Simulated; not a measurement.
# C₂H₃ClGeO: one molecule under many settings, part 2 of 2

Gaussian basis; the settings change from run to run. Earlier steps stand in the parts before.

## 7. r2SCAN50/def2-TZVP

This run has D3(BJ) with three-body dispersion.

Input file in.yaml:

```yaml
crystal:
  periodic: [false, false, false]
  atoms:
    - {symbol: O, position_ang: [-1.834917, -1.116509, 0.743220]}
    - {symbol: C, position_ang: [-0.785934, -0.774551, 0.317205]}
    - {symbol: Ge, position_ang: [0.806550, 0.333257, 0.855515]}
    - {symbol: C, position_ang: [-0.213624, -0.139696, -0.852515]}
    - {symbol: Cl, position_ang: [-1.181009, 0.671521, -2.061769]}
    - {symbol: H, position_ang: [0.441892, 1.630611, 1.583458]}
    - {symbol: H, position_ang: [2.311610, 0.120905, 0.659477]}
    - {symbol: H, position_ang: [0.547633, -0.782539, -1.300391]}
basis:
  gaussian: {orbitals: def2-TZVP}
hamiltonian: {xc: {name: r2SCAN50}, dispersion: d3bjatm}
output: {forces: true}
```

Command:

```bash
$ dft run in.yaml --threads 4 --pin off --events-out ev --progress --plain --max-ram 10444MiB
```

Output:

```text
Functional definition: r2SCAN50
  name "r2SCAN50"
  cite "Bursch, Neugebauer, Ehlert & Grimme, J. Chem. Phys. 156, 134105 (2022) doi:10.1063/5.0086040"
  cite "Furness, Kaplan, Ning, Perdew & Sun, J. Phys. Chem. Lett. 11, 8208 (2020) doi:10.1021/acs.jpclett.0c02405"
  cite "Furness, Kaplan, Ning, Perdew & Sun, J. Phys. Chem. Lett. 11, 9248 (2020) doi:10.1021/acs.jpclett.0c03077"
  parent r2scan
  parameter a = 0.5
  parameter k0 = 0.174
  parameter k1 = 0.065
  parameter a1 = 4.9479
  exchange = (1 - a)*r2scan_x(k0 = k0, k1 = k1, a1 = a1) + a*exact_x
  correlation = r2scan_c
1500 factors; their error is unknown
mean field evaluation 1: about -73199.5882 eV, gradient 4.5e1 eV
mean field evaluation 2: about -73193.7787 eV, gradient 6.9e1 eV
mean field evaluation 4: about -73203.9154 eV, gradient 5.5e0 eV
mean field evaluation 8: about -73203.9869 eV, gradient 1.5e-1 eV
mean field evaluation 16: about -73204.6393 eV, gradient 1.1e-3 eV
mean field -73204.63934223 eV, -2690.2208759401 hartree, gradient 6.6e-5 eV, S^2 0.000000; 0 other end points of the search recorded, 0 dependent functions left out
the calculation of the forces begins
reference -73204.63934830 eV, -2690.2208761634 hartree; 36, 36 occupied and 160, 160 virtual orbitals, 1500 factors
Total energy: -73204.71168241 eV, -2690.2235343928 hartree
Atom 0 at    -1.834917    -1.116509     0.743220 Å, force     1.194052     0.360604    -0.526762 eV/Å
Atom 1 at    -0.785934    -0.774551     0.317205 Å, force    -0.756613    -0.047095     0.419165 eV/Å
Atom 2 at     0.806550     0.333257     0.855515 Å, force    -0.224624     0.010252    -0.301358 eV/Å
Atom 3 at    -0.213624    -0.139696    -0.852515 Å, force     0.084878    -0.056787     0.052475 eV/Å
Atom 4 at    -1.181009     0.671521    -2.061769 Å, force     0.171640    -0.167282     0.258848 eV/Å
Atom 5 at     0.441892     1.630611     1.583458 Å, force     0.053146    -0.234566    -0.099992 eV/Å
Atom 6 at     2.311610     0.120905     0.659477 Å, force    -0.275912    -0.020323     0.062735 eV/Å
Atom 7 at     0.547633    -0.782539    -1.300391 Å, force    -0.246567     0.155198     0.134888 eV/Å
Dipole moment:     0.738630     0.117002     0.114531 e Å
```

Wall time 3.4 s (4 threads of Intel Xeon Platinum 8488C, shared host); peak memory 0.65 GiB.

Largest force 1.354 eV/Å, dipole 3.63 D.

## 8. PBE-QIDH/aug-cc-pVTZ

This run has density fitting with def2-universal-jkfit.

Changes to in.yaml since step 7:

```diff
@@ -12,4 +12,4 @@
 basis:
-  gaussian: {orbitals: def2-TZVP}
-hamiltonian: {xc: {name: r2SCAN50}, dispersion: d3bjatm}
+  gaussian: {orbitals: aug-cc-pVTZ, fitting: {mean_field: def2-universal-jkfit}}
+hamiltonian: {xc: {name: PBE-QIDH}}
 output: {forces: true}
```

Launched as before.

Output:

```text
Functional definition: PBE-QIDH
  name "PBE-QIDH"
  cite "Brémond, Sancho-García, Pérez-Jiménez & Adamo, J. Chem. Phys. 141, 031101 (2014) doi:10.1063/1.4890314"
  cite "Perdew, Burke & Ernzerhof, Phys. Rev. Lett. 77, 3865 (1996) doi:10.1103/PhysRevLett.77.3865"
  parameter a = 3^(-1/3)
  parameter c = 1/3
  exchange = (1 - a)*pbe_x + a*exact_x
  correlation = (1 - c)*pbe_c + c*(mp2_os + mp2_ss)
675 factors; integrals over basis functions are off by at most 1.1e0 eV
mean field evaluation 1: about -73169.3940 eV, gradient 4.1e1 eV
mean field evaluation 2: about -73169.3936 eV, gradient 4.1e1 eV
mean field evaluation 4: about -73173.3829 eV, gradient 5.6e0 eV
mean field evaluation 8: about -73173.4785 eV, gradient 1.3e-1 eV
mean field evaluation 16: about -73173.4786 eV, gradient 3.4e-4 eV
mean field -73173.47864502 eV, -2689.0757414391 hartree, gradient 1.9e-6 eV, S^2 0.000000; 0 other end points of the search recorded, 0 dependent functions left out
17 core orbitals not correlated: weight in the atoms' cores, before any rotation towards them, 1.000 or more for the frozen orbitals, at most 0.000 for the correlated occupied ones
reference -73173.47866436 eV, -2689.0757421501 hartree; 19, 19 occupied and 280, 280 virtual orbitals, 675 factors
second order -29.88332107 eV of doubles, -0.00000000 eV of singles
the calculation of the forces begins
Total energy: -73183.43977139 eV, -2689.4418060814 hartree
Atom 0 at    -1.834917    -1.116509     0.743220 Å, force    -0.049403    -0.015611    -0.003415 eV/Å
Atom 1 at    -0.785934    -0.774551     0.317205 Å, force     0.202871     0.095545     0.039291 eV/Å
Atom 2 at     0.806550     0.333257     0.855515 Å, force    -0.016302     0.087254    -0.165963 eV/Å
Atom 3 at    -0.213624    -0.139696    -0.852515 Å, force     0.164533     0.006660     0.014855 eV/Å
Atom 4 at    -1.181009     0.671521    -2.061769 Å, force     0.033749    -0.039535     0.075976 eV/Å
Atom 5 at     0.441892     1.630611     1.583458 Å, force     0.045523    -0.221842    -0.108350 eV/Å
Atom 6 at     2.311610     0.120905     0.659477 Å, force    -0.257280     0.007420     0.048481 eV/Å
Atom 7 at     0.547633    -0.782539    -1.300391 Å, force    -0.123692     0.080108     0.099125 eV/Å
Dipole moment:     0.694626     0.103479     0.114241 e Å
```

It took 13 s on 4 threads of Intel Xeon Platinum 8488C, shared host; peak memory 0.92 GiB.

Largest force 0.262 eV/Å, dipole 3.42 D.

## 9. BHLYP/def2-TZVPP

Options: multiplicity 3, restricted open-shell orbitals, atoms shaken by 0.03 Å, finite nuclei, D4 dispersion, the search for lower states set to off.

Input file in.yaml:

```yaml
crystal:
  periodic: [false, false, false]
  atoms:
    - {symbol: O, position_ang: [-1.847327, -1.132081, 0.745241]}
    - {symbol: C, position_ang: [-0.761878, -0.740546, 0.327340]}
    - {symbol: Ge, position_ang: [0.840227, 0.361662, 0.848073]}
    - {symbol: C, position_ang: [-0.205905, -0.134678, -0.845207]}
    - {symbol: Cl, position_ang: [-1.173021, 0.668751, -2.021260]}
    - {symbol: H, position_ang: [0.474768, 1.618904, 1.571791]}
    - {symbol: H, position_ang: [2.328764, 0.104261, 0.641229]}
    - {symbol: H, position_ang: [0.581397, -0.822826, -1.273118]}
basis:
  gaussian: {orbitals: def2-TZVPP, nuclear_model: gaussian}
magnetization: {spin_polarized: false, initial_magnetization: 2}
hamiltonian: {xc: {name: BHLYP}, dispersion: d4}
scf: {lower_state_search: off}
output: {forces: true}
```

The command is unchanged.

Output:

```text
Functional definition: BHLYP
  name "BHLYP"
  cite "Becke, J. Chem. Phys. 98, 1372 (1993) doi:10.1063/1.464304"
  cite "Becke, Phys. Rev. A 38, 3098 (1988) doi:10.1103/PhysRevA.38.3098"
  cite "Lee, Yang & Parr, Phys. Rev. B 37, 785 (1988) doi:10.1103/PhysRevB.37.785"
  parameter a = 0.5
  exchange = (1 - a)*b88_x + a*exact_x
  correlation = lyp_c
these checks for a lower state are left out or cut short: stability, starts, cluster_reference, orbital_swaps, neighbouring_geometries, increment
1600 factors; their error is unknown
mean field evaluation 1: about -73197.2962 eV, gradient 4.9e1 eV
mean field evaluation 2: about -73169.5918 eV, gradient 1.1e2 eV
mean field evaluation 4: about -73203.2161 eV, gradient 1.0e1 eV
mean field evaluation 8: about -73203.5433 eV, gradient 5.0e-1 eV
mean field evaluation 16: about -73204.1952 eV, gradient 2.2e-2 eV
mean field evaluation 32: about -73197.9531 eV, gradient 4.8e1 eV
mean field -73204.19519983 eV, -2690.2045540082 hartree, gradient 7.0e-6 eV, S^2 2.000000; 0 other end points of the search recorded, 0 dependent functions left out
the calculation of the forces begins
reference -73204.19538563 eV, -2690.2045608360 hartree; 37, 35 occupied and 188, 190 virtual orbitals, 1600 factors
Total energy: -73204.46048098 eV, -2690.2143029105 hartree
Atom 0 at    -1.847327    -1.132081     0.745241 Å, force     1.433211     1.366100     0.316912 eV/Å
Atom 1 at    -0.761878    -0.740546     0.327340 Å, force    -2.166132    -3.359249    -1.607062 eV/Å
Atom 2 at     0.840227     0.361662     0.848073 Å, force     0.692956     1.460307    -0.079368 eV/Å
Atom 3 at    -0.205905    -0.134678    -0.845207 Å, force     1.829242    -1.237901     1.271926 eV/Å
Atom 4 at    -1.173021     0.668751    -2.021260 Å, force    -0.261183     0.529879    -0.268624 eV/Å
Atom 5 at     0.474768     1.618904     1.571791 Å, force    -0.018819     0.620641     0.027006 eV/Å
Atom 6 at     2.328764     0.104261     0.641229 Å, force    -0.255162    -0.437936     0.284124 eV/Å
Atom 7 at     0.581397    -0.822826    -1.273118 Å, force    -1.254112     1.058159     0.055086 eV/Å
Dipole moment:     0.707225     0.136538     0.060094 e Å
Checks for a lower state left out: stability, starts, cluster_reference, orbital_swaps, neighbouring_geometries, increment
```

It took 4.1 s on 4 threads of Intel Xeon Platinum 8488C, shared host; peak memory 0.81 GiB.

Largest force 4.308 eV/Å, dipole 3.47 D.

## 10. All runs side by side

| level | charge | multiplicity | geometry | functions | energy (eV) | time |
| --- | --- | --- | --- | --- | --- | --- |
| B2GP-PLYP/def2-mTZVPP | 0 | 1 | relaxed | 140 | -73185.982 | 2 s |
| HF/def2-TZVPP | 0 | 1 | relaxed | 225 | -73121.945 | 1.3 s |
| wB97X-V/cc-pVDZ | 1 | 2 | relaxed | 102 | -73190.673 | 7.5 s |
| r2SCAN50/x2c-TZVPPall | 0 | 1 | relaxed | 225 | -73837.671 | 3 s |
| PBEsol/def2-SVPD | -1 | 2 | shaken | 152 | -73098.330 | 3.8 s |
| r2SCAN50/def2-TZVP | 0 | 1 | relaxed | 196 | -73204.712 | 3.4 s |
| PBE-QIDH/aug-cc-pVTZ | 0 | 1 | relaxed | 316 | -73183.440 | 13 s |
| BHLYP/def2-TZVPP | 0 | 3 | shaken | 225 | -73204.460 | 4.1 s |

## 11. Outcome

This closing draws on all 2 parts.

```
                                         quantity                       value
                                             runs                           8
                                         quickest        HF/def2-TZVPP, 1.3 s
                                          slowest  PBE-QIDH/aug-cc-pVTZ, 13 s
spread of total energies, same state and geometry                    715.7 eV
                  dipole, same state and geometry              3.42 to 3.63 D
```

**Reading.** PBE-QIDH/aug-cc-pVTZ took 10 times as long as HF/def2-TZVPP. The jobs differ in tasks and options as well as level. Total energies at one charge and spin differ by 716 eV between levels, so only differences within one level mean anything. Some of these runs are scalar-relativistic and others not, which shifts the totals of all-electron atoms past neon by several eV an atom and more; core potentials, where a basis has them, take the core out of the total altogether. At the PBE0-D4/def2-TZVP geometry and in the same state, the sound runs without point charges leave forces up to 1.35 eV/Å (r2SCAN50/def2-TZVP).
